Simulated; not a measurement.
# FeCo3: magnetic order and moments

This session on FeCo3 sets out to see how the held total moment moves the results.

Computed with an electronic-structure code (DFT r2SCAN, scalar-relativistic, plane waves, PAW, unless a step's input says otherwise).

5 further runs of the same task are left out: 4 that didn't finish, 1 set aside as unsound or not needed. Runs told in other sessions of the task aren't counted.

**1. The system as given**

Symmetry: Pm-3m, No. 221, cubic system. Conventional cell: a = 3.536 Å, b = 3.536 Å, c = 3.536 Å, α = 90.00°, β = 90.00°, γ = 90.00°. Fe (site symmetry m-3m) has 12 Co at 2.50 Å in its first shell of neighbours. Around Co (site symmetry 4/mmm) lie 4 Fe at 2.50 Å and 8 Co at 2.50 Å.

Coordinates:

```
Fe Co
1.0
     3.53570    0.00000    0.00000
     0.00000    3.53570    0.00000
     0.00000    0.00000    3.53570
Fe Co
1 3
Direct
  0.00000 0.00000 0.00000
  0.50000 0.50000 0.00000
  0.50000 0.00000 0.50000
  0.00000 0.50000 0.50000
```

Source of the structure: the Materials Project (structure only). It is taken as it stands there.

**2. The base input**

Contents of input.yaml:

```yaml
crystal:
  lattice:
    - [3.53570262, 0.0, 0.0]
    - [0.0, 3.53570262, 0.0]
    - [0.0, 0.0, 3.53570262]
  atoms:
    - { symbol: Fe, position: [0.0, 0.0, 0.0], spin: 3.22 }
    - { symbol: Co, position: [0.5, 0.5, 0.0], spin: 2.09 }
    - { symbol: Co, position: [0.5, 0.0, 0.5], spin: 2.09 }
    - { symbol: Co, position: [0.0, 0.5, 0.5], spin: 2.09 }
basis:
  ecutwfc: 500
kpoints:
  mp_grid: { grid: [12, 12, 12] }
hamiltonian:
  xc: r2scan
scf:
  occupations: { method: gaussian, width: 0.1 }
output:
  forces: true
  stress: true
  eigenvalues: true
  populations: true
magnetization:
  spin_polarized: true
```

Its results, from an earlier run: -4970.1534 eV/atom at zero smearing, pressure 0.24 GPa, largest force 0.000 eV/Å, no gap on the mesh, site moments Fe +2.92, Co +1.90 (×3) μB, in 21 SCF cycles and 49 s.

**3. Held total moment set to 0 μB**

Contents of input.yaml:

```yaml
crystal:
  lattice:
    - [3.53570262, 0.0, 0.0]
    - [0.0, 3.53570262, 0.0]
    - [0.0, 0.0, 3.53570262]
  atoms:
    - { symbol: Fe, position: [0.0, 0.0, 0.0] }
    - { symbol: Co, position: [0.5, 0.5, 0.0] }
    - { symbol: Co, position: [0.5, 0.0, 0.5] }
    - { symbol: Co, position: [0.0, 0.5, 0.5] }
basis:
  ecutwfc: 500
kpoints:
  mp_grid: { grid: [12, 12, 12] }
hamiltonian:
  xc: r2scan
scf:
  occupations: { method: gaussian, width: 0.1 }
  lower_state_search: "off"
output:
  forces: true
  stress: true
  eigenvalues: true
magnetization:
  spin_polarized: true
  initial_magnetization: 0.0
  spin_locking: { lock_magnetization: hard }
```

Started as:

```bash
$ dft run input.yaml --threads 1 --pin off --max-ram 2560MiB --backend cpu --events-out ev --progress --plain --runs-dir out
```

What it wrote, cut to the lines that bear on the results:

```text
Warning: output.stress: scf.convergence.dr2_threshold = 1e-7 eV (the SCF's general default) is looser than the 4e-10 eV advised for a printed stress (1e-10 eV for each atom of the cell: 4). What an SCF threshold leaves in a stress goes as its square root, and in the free energy as the [...]
Warning: RAYON_NUM_THREADS=1 ignored (pool sized by the plan → 1); use --threads N
[...]
Pseudopotentials: kind: paw
Pseudopotential: Fe, paw, valence charge 16, recommended cutoff 500 eV (meta_gga), Fe.paw
Pseudopotential: Co, paw, valence charge 17, recommended cutoff 500 eV (meta_gga), Co.paw
Functional definition: r2SCAN
[...]
Crystal: 4 atoms, lattice volume = 44.201 Å³
Basis set: ecut = 500 eV, 1141 PW (Γ), exchange–correlation on 108×108×108 points (64 copies of the dense FFT grid, shifted against one another)
Bands: 41, of which v1, the nominal top of the filled ones, is band 34 counted from 1 (33 counted from 0)
Symmetry: 48 space group operations
Space group: Pm-3m (ITA 221), of the structure as read, at distance tolerance 3.5e-5 Å
k-points: 84 of 1728
[...]
SCF iter   1: F=—  HF=-19877.903153 eV  |F-HF|=—  |Δ(HF+E_count)|=         —  Δρ=3.51e-2 (↑3.51e-2 ↓3.51e-2)  dr2=1.29e0  dr2_τ=2.76e-2  dr2_m=0.00e0  M=0.000 μB ∫|m|=0.000 μB  β_m=0.30  ethr=1.91e-3  ⟨swp⟩=1.0  Hψ=14738  notcnv=0
[...]
spin=Collinear: Kerker preconditioning applied to the charge; magnetization (m = ρ↑ − ρ↓) channel mixes plain (no charge-response kernel on spin).
[...]
SCF iter  14: F=-19877.944156 eV  HF=-19877.944156 eV  |F-HF|=8.08e-8  |Δ(HF+E_count)|=   1.14e-8  Δρ=6.98e-6 (↑6.98e-6 ↓6.98e-6)  dr2=8.82e-8  dr2_τ=1.92e-10  dr2_m=0.00e0  M=0.000 μB ∫|m|=0.000 μB  ethr=1.49e-10  ⟨swp⟩=6.2  Hψ=12699  notcnv=0
[...]
SCF converged after 14 iterations
Stability checked in part: among states of this total moment the steps that led to this state did not find it unstable. No probe was made; neither looks for a lower state of another moment (fixed_total_moment; see scf.lower_state_search)
Magnetization: 0.0000 μB (33.5000 up, 33.5000 down)
Absolute magnetization: 0.0000 μB (∫|ρ↑−ρ↓|)
Spin contamination: 0.0000 ħ² per cell (⟨S²⟩ above its minimum at these occupations)
Per-site moments (μB) at R_I (Å): [(0.0, 1.0312992107801802), (0.0, 1.0312992107801802), (0.0, 1.0312992107801802), (0.0, 1.0312992107801802)]
Free energy (F): -19877.944156 eV
[...]
E sigma→0 (E₀):  -19877.922879 eV
Entropy (-TS):   -0.042553 eV (-10.638 meV/atom)
Fermi energy:    18.193294 (↑ 18.193294, ↓ 18.193294) eV
[...]
--- Forces (eV/Å), atoms counted from 1 ---
  atom   1  Fe    -0.00000000    -0.00000000    -0.00000000
  atom   2  Co     0.00000000     0.00000000    -0.00000000
  atom   3  Co     0.00000000    -0.00000000    -0.00000000
  atom   4  Co     0.00000000    -0.00000000    -0.00000000
[...]
--- Stress (GPa, compression-positive) ---
      -24.678910      -0.000000      -0.000000
        0.000000     -24.678910       0.000000
        0.000000       0.000000     -24.678910
  P = ⅓ Tr σ = -24.6789 GPa (-246.789 kbar)
--- Band table (eV; the first three rows and the last of 168) ---
[...]
```

It took 12 s on 1 thread of Intel Xeon 6975P-C (Granite Rapids), shared host; peak memory 0.63 GiB.

This run gives -4969.4807 eV/atom at zero smearing, pressure -24.68 GPa and no gap on the mesh. The log warns that no starting moments were given.

**4. Held total moment: 2.5 μB**

input.yaml, as its differences from that of step 3:

```diff
@@ -25,3 +25,3 @@
   spin_polarized: true
-  initial_magnetization: 0.0
+  initial_magnetization: 2.5
   spin_locking: { lock_magnetization: hard }
```

Started as:

```bash
$ dft run input.yaml --threads 1 --pin off --max-ram 2560MiB --backend cpu --events-out ev --progress --plain --runs-dir out
```

What it wrote:

```text
Warning: This run holds its total moment fixed (magnetization.spin_locking.lock_magnetization: hard) and mixes its density by anderson or broyden (scf.mixing.algorithm, typed or taken by auto). Slabs with a fixed moment have converged under broyden above another state at the same moment, at the default mixing steps and at smaller ones, and under scf.lower_state_search: standard, light or off a state that such a mixer converges on is not tested for a lower one by that SCF's own steps. That does not show the result to be wrong. Run the deck again under scf.mixing.algorithm: msr1 (scf.max_iter of 400 or more; without the keys that msr1 refuses, which its refusal names) and compare the two as scf.mixing.restart in the input reference says. Such a run need not converge: where no other run does, the state stands unchecked
Warning: output.stress: scf.convergence.dr2_threshold = 1e-7 eV (the SCF's general default) is looser than the 4e-10 eV advised for a printed stress (1e-10 eV for each atom of the cell: 4). What an SCF threshold leaves in a stress goes as its square root, and in the free energy as the threshold itself, and one threshold admits the most on a small cell: of the crystals measured, under no hybrid functional and no lock of the moments, on runs that ended without the residual-converged pass, on stresses that held no estimate of that error, the worst erred by over 100 MPa in a component at 1e-7 eV an atom and by under 5 at 1e-10. Set scf.convergence.dr2_threshold to 4e-10 eV or tighter. The threshold is an SCF's pass mark: one that does not reach it within its budget of iterations ends unconverged, or closes short of it on a stop that the run arms, and scf.convergence.dr2_threshold's page says what that costs each kind of run
Warning: RAYON_NUM_THREADS=1 ignored (pool sized by the plan → 1); use --threads N
Engine: dft, x86_64-unknown-linux-gnu
[... 4 set-up lines as earlier in the session ...]
  parameter k0 = 0.174
  parameter k1 = 0.065
  parameter a1 = 4.9479
  exchange = r2scan_x(k0 = k0, k1 = k1, a1 = a1)
  correlation = r2scan_c
Crystal: 4 atoms, lattice volume = 44.201 Å³
Basis set: ecut = 500 eV, 1141 PW (Γ), exchange–correlation on 108×108×108 points (64 copies of the dense FFT grid, shifted against one another)
Bands: 42, of which v1, the nominal top of the filled ones, is band 34 counted from 1 (33 counted from 0)
[... 2 set-up lines as earlier in the session ...]
Magnetic group: BNS 221.92 (UNI 1594), of the structure as read, at distance tolerance 3.5e-5 Å
k-points: 84 of 1728
Non-local potential: Fe, projectors of the file, l = 0: 3, l = 1: 2, l = 2: 3, l = 3: 1
Non-local potential: Co, projectors of the file, l = 0: 3, l = 1: 2, l = 2: 3, l = 3: 1
PAW form: soft (Blöchl's): semilocal exchange-correlation on the pseudo side does not see the compensation charge
PAW frozen core: Fe, regenerated for the run's functional (the file was generated under x = pbe(κ = 0.804, μ = 0.2195149727645171), c = pbe(β = 0.06672455060314922))
PAW frozen core: Co, regenerated for the run's functional (the file was generated under x = pbe(κ = 0.804, μ = 0.2195149727645171), c = pbe(β = 0.06672455060314922))
PAW one-centre angular grid: Fe, 590 points (default); XC on 160 Gauss nodes
PAW one-centre angular grid: Co, 590 points (default); XC on 160 Gauss nodes
Initial density: superposition of atomic densities (chi_scale 0.1, normalization cell)
Starting moments: Σ|m| = 2.5 μB on 4 of 4 sites
Initial wavefunctions: pseudopotential atomic-orbital guess
Functional: x = r2scan, c = r2scan; τ floored in thin density (d = 2e-4 eV/Å³)
SCF iter   1: F=—  HF=-19878.229931 eV  |F-HF|=—  |Δ(HF+E_count)|=         —  Δρ=9.54e-2 (↑5.19e-2 ↓9.54e-2)  dr2=9.26e0  dr2_τ=5.02e-2  dr2_m=2.60e-1  M=2.500 μB ∫|m|=2.593 μB  β_m=1.20  ethr=3.10e-3  ⟨swp⟩=5.6  Hψ=21822  notcnv=0
preconditioner: auto → Kerker (q_TF=auto, 2.924 Å⁻¹)  [metal: Δε(μ)=0.002 eV  Ē_g=6.319 eV  σ=0.100 eV  W_gap=0.01  n_scr=18 (ndim 8)  ℏωp=33.0 eV  f_vac=0.000  D(μ)=8.38/eV (n_scr^D=146)]
spin=Collinear: Kerker preconditioning applied to the charge; magnetization (m = ρ↑ − ρ↓) channel mixes plain (no charge-response kernel on spin).
SCF iter   2: F=—  HF=-19879.806742 eV  |F-HF|=—  |Δ(HF+E_count)|=    1.58e0  Δρ=1.95e-1 (↑1.26e-1 ↓1.95e-1)  dr2=4.32e1  dr2_τ=1.10e-1  dr2_m=5.39e-1  M=2.500 μB ∫|m|=2.808 μB  β_m=1.20  ethr=3.10e-3  ⟨swp⟩=3.1  Hψ=14759  notcnv=0  defer=269  κ⁻¹=1.0e0(r=1)
SCF iter   3: F=—  HF=-19878.109352 eV  |F-HF|=—  |Δ(HF+E_count)|=    1.70e0  Δρ=2.15e-2 (↑1.07e-2 ↓2.15e-2)  dr2=1.45e-1  dr2_τ=7.17e-3  dr2_m=6.28e-2  M=2.500 μB ∫|m|=2.864 μB  β_m=1.20  ethr=3.10e-3  ⟨swp⟩=3.2  Hψ=11822  notcnv=0  defer=266  κ⁻¹=1.5e-3(r=2)
SCF iter   4: F=—  HF=-19878.151875 eV  |F-HF|=—  |Δ(HF+E_count)|=   4.25e-2  Δρ=2.34e-2 (↑5.95e-3 ↓2.34e-2)  dr2=2.84e-1  dr2_τ=2.24e-3  dr2_m=4.69e-2  M=2.500 μB ∫|m|=2.979 μB  β_m=1.20  ethr=2.17e-4  ⟨swp⟩=2.1  Hψ=14538  notcnv=0  defer=267  κ⁻¹=1.6e-4(r=3)
SCF iter   5: F=—  HF=-19878.268568 eV  |F-HF|=—  |Δ(HF+E_count)|=   1.17e-1  Δρ=1.78e-2 (↑5.75e-3 ↓1.78e-2)  dr2=9.16e-2  dr2_τ=7.30e-4  dr2_m=4.70e-2  M=2.500 μB ∫|m|=3.059 μB  β_m=1.20  ethr=2.17e-4  ⟨swp⟩=2.3  Hψ=11274  notcnv=0  defer=267  κ⁻¹=3.1e-5(r=4)
SCF iter   6: F=—  HF=-19878.275313 eV  |F-HF|=—  |Δ(HF+E_count)|=   6.74e-3  Δρ=1.77e-2 (↑5.83e-3 ↓1.77e-2)  dr2=8.89e-2  dr2_τ=7.06e-4  dr2_m=4.71e-2  M=2.500 μB ∫|m|=3.063 μB  β_m=1.20  ethr=1.37e-4  ⟨swp⟩=1.0  Hψ=7059  notcnv=0  defer=266  κ⁻¹=1.6e-8(r=5)
SCF iter   7: F=—  HF=-19878.319837 eV  |F-HF|=—  |Δ(HF+E_count)|=   4.45e-2  Δρ=1.79e-2 (↑6.10e-3 ↓1.79e-2)  dr2=8.82e-2  dr2_τ=7.36e-4  dr2_m=4.99e-2  M=2.500 μB ∫|m|=3.079 μB  β_m=1.20  ethr=1.33e-4  ⟨swp⟩=1.4  Hψ=6935  notcnv=0  defer=266  κ⁻¹=1.4e-8(r=6)
SCF iter   8: F=—  HF=-19878.271636 eV  |F-HF|=—  |Δ(HF+E_count)|=   4.82e-2  Δρ=1.69e-2 (↑5.76e-3 ↓1.69e-2)  dr2=8.19e-2  dr2_τ=6.34e-4  dr2_m=4.31e-2  M=2.500 μB ∫|m|=3.061 μB  β_m=1.20  ethr=1.32e-4  ⟨swp⟩=1.4  Hψ=7126  notcnv=0  defer=266  κ⁻¹=1.1e-8(r=7)
SCF iter   9: F=—  HF=-19878.201483 eV  |F-HF|=—  |Δ(HF+E_count)|=   7.02e-2  Δρ=9.60e-3 (↑6.50e-3 ↓9.60e-3)  dr2=1.00e-1  dr2_τ=1.01e-3  dr2_m=3.95e-3  M=2.500 μB ∫|m|=3.065 μB  β_m=1.20  ethr=1.22e-4  ⟨swp⟩=2.0  Hψ=12262  notcnv=0  defer=266  κ⁻¹=9.0e-9(r=8)
SCF iter  10: F=—  HF=-19878.362136 eV  |F-HF|=—  |Δ(HF+E_count)|=   1.61e-1  Δρ=1.80e-2 (↑1.24e-2 ↓1.80e-2)  dr2=2.27e-2  dr2_τ=1.20e-3  dr2_m=8.97e-2  M=2.500 μB ∫|m|=3.073 μB  β_m=1.20  ethr=1.22e-4  ⟨swp⟩=2.0  Hψ=10993  notcnv=0  defer=275  κ⁻¹=3.0e-8(r=8)
[... 23 lines left out ...]
SCF iter  34: F=—  HF=-19878.376343 eV  |F-HF|=—  |Δ(HF+E_count)|=   5.11e-5  Δρ=4.69e-3 (↑1.43e-3 ↓4.69e-3)  dr2=8.91e-3  dr2_τ=7.37e-5  dr2_m=1.90e-3  M=2.500 μB ∫|m|=3.260 μB  β_m=1.20  ethr=2.93e-6  ⟨swp⟩=2.1  Hψ=12301  notcnv=0  defer=273  κ⁻¹=4.0e-5(r=8)
SCF iter  35: F=—  HF=-19878.334938 eV  |F-HF|=—  |Δ(HF+E_count)|=   4.14e-2  Δρ=6.17e-3 (↑1.49e-3 ↓6.17e-3)  dr2=1.22e-2  dr2_τ=8.95e-5  dr2_m=5.27e-3  M=2.500 μB ∫|m|=3.217 μB  β_m=1.20  ethr=2.93e-6  ⟨swp⟩=2.7  Hψ=13994  notcnv=0  defer=273  κ⁻¹=3.9e-5(r=8)
SCF iter  36: F=—  HF=-19878.293050 eV  |F-HF|=—  |Δ(HF+E_count)|=   4.19e-2  Δρ=3.40e-3 (↑1.77e-3 ↓3.40e-3)  dr2=8.87e-3  dr2_τ=4.42e-5  dr2_m=3.57e-4  M=2.500 μB ∫|m|=3.269 μB  β_m=1.20  ethr=2.93e-6  ⟨swp⟩=2.4  Hψ=14062  notcnv=0  defer=272  κ⁻¹=2.7e-5(r=8)
SCF iter  37: F=—  HF=-19878.271842 eV  |F-HF|=—  |Δ(HF+E_count)|=   2.12e-2  Δρ=3.92e-3 (↑1.75e-3 ↓3.92e-3)  dr2=7.46e-3  dr2_τ=5.09e-5  dr2_m=6.08e-4  M=2.500 μB ∫|m|=3.253 μB  β_m=1.20  ethr=2.93e-6  ⟨swp⟩=2.3  Hψ=13338  notcnv=0  defer=272  κ⁻¹=2.5e-5(r=8)
SCF iter  38: F=—  HF=-19878.327892 eV  |F-HF|=—  |Δ(HF+E_count)|=   5.60e-2  Δρ=3.47e-3 (↑1.63e-3 ↓3.47e-3)  dr2=2.54e-3  dr2_τ=4.31e-5  dr2_m=7.67e-4  M=2.500 μB ∫|m|=3.359 μB  ethr=1.49e-6  ⟨swp⟩=5.9  Hψ=44976  notcnv=0
Mixer restart at iter 38: flushing history
iteration 38: the SCF's residuals had fallen too slowly under its mixing. It goes on by minimising its free energy, and can end on another state than longer mixing would; under `scf.algorithm: density_mixing` no SCF does so, but by `scf.convergence.dm_fallback`
SCF iter  39: F=—  HF=-19879.485577 eV  |F-HF|=—  |Δ(HF+E_count)|=    1.16e0  Δρ=8.22e-2 (↑6.76e-2 ↓8.22e-2)  dr2=9.83e0  dr2_τ=2.77e-2  dr2_m=2.98e-2  M=2.500 μB ∫|m|=6.114 μB  ethr=1.49e-6  ⟨swp⟩=5.7  Hψ=58875  notcnv=0
SCF iter  40: F=—  HF=-19878.994714 eV  |F-HF|=—  |Δ(HF+E_count)|=   4.91e-1  Δρ=5.46e-3 (↑2.00e-3 ↓5.46e-3)  dr2=3.41e-3  dr2_τ=1.03e-4  dr2_m=5.40e-3  M=2.500 μB ∫|m|=6.649 μB  ethr=1.49e-6  ⟨swp⟩=6.3  Hψ=49729  notcnv=0
SCF iter  41: F=—  HF=-19878.996990 eV  |F-HF|=—  |Δ(HF+E_count)|=   2.28e-3  Δρ=2.88e-4 (↑2.02e-4 ↓2.88e-4)  dr2=1.04e-4  dr2_τ=5.27e-7  dr2_m=2.17e-6  M=2.500 μB ∫|m|=6.778 μB  ethr=1.49e-6  ⟨swp⟩=4.4  Hψ=38087  notcnv=0
SCF iter  42: F=—  HF=-19878.996988 eV  |F-HF|=—  |Δ(HF+E_count)|=   1.60e-6  Δρ=1.90e-5 (↑1.90e-5 ↓1.19e-5)  dr2=7.90e-8  dr2_τ=2.22e-9  dr2_m=8.61e-8  M=2.500 μB ∫|m|=6.780 μB  ethr=1.49e-10  ⟨swp⟩=6.1  Hψ=34048  notcnv=0
Error: SIGTERM received: cancelled by the caller after 42 completed SCF iterations
```

Wall time 3.1 min (1 thread of Intel Xeon 6975P-C (Granite Rapids), shared host).

Time ran out before the run ended; nothing from it is used below.

**5. Held total moment: 5 μB**

input.yaml, as its differences from that of step 4:

```diff
@@ -25,3 +25,3 @@
   spin_polarized: true
-  initial_magnetization: 2.5
+  initial_magnetization: 5.0
   spin_locking: { lock_magnetization: hard }
```

Started as:

```bash
$ dft run input.yaml --threads 1 --pin off --max-ram 2560MiB --backend cpu --events-out ev --progress --plain --runs-dir out
```

What it wrote, cut to the lines that bear on the results:

```text
Warning: This run holds its total moment fixed (magnetization.spin_locking.lock_magnetization: hard) and mixes its density by anderson or broyden (scf.mixing.algorithm, typed or taken by auto). Slabs with a fixed moment have converged under broyden above another state at the same moment, [...]
Warning: output.stress: scf.convergence.dr2_threshold = 1e-7 eV (the SCF's general default) is looser than the 4e-10 eV advised for a printed stress (1e-10 eV for each atom of the cell: 4). What an SCF threshold leaves in a stress goes as its square root, and in the free energy as the [...]
Warning: RAYON_NUM_THREADS=1 ignored (pool sized by the plan → 1); use --threads N
[...]
[... 4 set-up lines as earlier in the session ...]
[...]
Crystal: 4 atoms, lattice volume = 44.201 Å³
Basis set: ecut = 500 eV, 1141 PW (Γ), exchange–correlation on 108×108×108 points (64 copies of the dense FFT grid, shifted against one another)
[...]
this state was not tested for a lower state beside it, because the mixer in use, unlike msr1, does not test its closes by its own steps (another_mixer; see scf.mixing.algorithm and scf.lower_state_search)
SCF converged after 26 iterations
Magnetization: 5.0000 μB (36.0000 up, 31.0000 down)
Absolute magnetization: 6.0136 μB (∫|ρ↑−ρ↓|, with the PAW one-centre terms)
Spin contamination: 0.3592 ħ² per cell (⟨S²⟩ above its minimum at these occupations)
Per-site moments (μB) at R_I (Å): [(2.8619803396890107, 1.0312992107801802), (0.845012754670846, 1.0312992107801802), (0.8450127546708451, 1.0312992107801802), (0.8450127546708458, 1.0312992107801802)]
Free energy (F): -19879.442799 eV
[...]
E sigma→0 (E₀):  -19879.425855 eV
Entropy (-TS):   -0.033890 eV (-8.472 meV/atom)
Fermi energy:    18.264447 (↑ 17.950393, ↓ 18.578501) eV
[...]
--- Forces (eV/Å), atoms counted from 1 ---
  atom   1  Fe    -0.00000000     0.00000000    -0.00000000
  atom   2  Co    -0.00000000    -0.00000000    -0.00000000
  atom   3  Co    -0.00000000    -0.00000000    -0.00000000
  atom   4  Co     0.00000000    -0.00000000    -0.00000000
[...]
--- Stress (GPa, compression-positive) ---
      -11.781861       0.000000       0.000000
        0.000000     -11.781861       0.000000
        0.000000       0.000000     -11.781861
  P = ⅓ Tr σ = -11.7819 GPa (-117.819 kbar)
--- Band table (eV; the first three rows and the last of 168) ---
[...]
```

Wall time 41 s (1 thread of Intel Xeon 6975P-C (Granite Rapids), shared host); peak memory 0.67 GiB.

This run gives -4969.8565 eV/atom at zero smearing, pressure -11.78 GPa and no gap on the mesh. Site moments in spheres: Fe +2.86, Co +0.85 (×3) μB; cell moment 5.00 μB. The log warns that the state wasn't tested for a lower one.

**6. Held total moment: 7.5 μB**

input.yaml, as its differences from that of step 5:

```diff
@@ -25,3 +25,3 @@
   spin_polarized: true
-  initial_magnetization: 5.0
+  initial_magnetization: 7.5
   spin_locking: { lock_magnetization: hard }
```

Started as:

```bash
$ dft run input.yaml --threads 1 --pin off --max-ram 2560MiB --backend cpu --events-out ev --progress --plain --runs-dir out
```

What it wrote, cut to the lines that bear on the results:

```text
Warning: This run holds its total moment fixed (magnetization.spin_locking.lock_magnetization: hard) and mixes its density by anderson or broyden (scf.mixing.algorithm, typed or taken by auto). Slabs with a fixed moment have converged under broyden above another state at the same moment, [...]
Warning: output.stress: scf.convergence.dr2_threshold = 1e-7 eV (the SCF's general default) is looser than the 4e-10 eV advised for a printed stress (1e-10 eV for each atom of the cell: 4). What an SCF threshold leaves in a stress goes as its square root, and in the free energy as the [...]
Warning: RAYON_NUM_THREADS=1 ignored (pool sized by the plan → 1); use --threads N
[...]
[... 4 set-up lines as earlier in the session ...]
[...]
Crystal: 4 atoms, lattice volume = 44.201 Å³
Basis set: ecut = 500 eV, 1141 PW (Γ), exchange–correlation on 108×108×108 points (64 copies of the dense FFT grid, shifted against one another)
[...]
this state was not tested for a lower state beside it, because the mixer in use, unlike msr1, does not test its closes by its own steps (another_mixer; see scf.mixing.algorithm and scf.lower_state_search)
SCF converged after 18 iterations
Magnetization: 7.5000 μB (37.2500 up, 29.7500 down)
Absolute magnetization: 8.7373 μB (∫|ρ↑−ρ↓|, with the PAW one-centre terms)
Spin contamination: 0.3191 ħ² per cell (⟨S²⟩ above its minimum at these occupations)
Per-site moments (μB) at R_I (Å): [(2.78802164477445, 1.0312992107801802), (1.7469443285782036, 1.0312992107801802), (1.746944328578203, 1.0312992107801802), (1.7469443285782038, 1.0312992107801802)]
Free energy (F): -19880.520215 eV
[...]
E sigma→0 (E₀):  -19880.514028 eV
Entropy (-TS):   -0.012374 eV (-3.093 meV/atom)
Fermi energy:    18.526559 (↑ 18.211471, ↓ 18.841647) eV
[...]
--- Forces (eV/Å), atoms counted from 1 ---
  atom   1  Fe    -0.00000000     0.00000000    -0.00000000
  atom   2  Co    -0.00000000     0.00000000    -0.00000000
  atom   3  Co    -0.00000000    -0.00000000    -0.00000000
  atom   4  Co     0.00000000     0.00000000     0.00000000
[...]
--- Stress (GPa, compression-positive) ---
       -3.464090       0.000000       0.000000
        0.000000      -3.464090       0.000000
        0.000000       0.000000      -3.464090
  P = ⅓ Tr σ = -3.4641 GPa (-34.641 kbar)
--- Band table (eV; the first three rows and the last of 168) ---
[...]
```

It took 32 s on 1 thread of Intel Xeon 6975P-C (Granite Rapids), shared host; peak memory 0.67 GiB.

Read-out: -4970.1285 eV/atom at zero smearing, pressure -3.46 GPa and no gap on the mesh. Site moments in spheres: Fe +2.79, Co +1.75 (×3) μB; cell moment 7.50 μB. The log warns that the state wasn't tested for a lower one.

(Continued in part 2 of 2.)
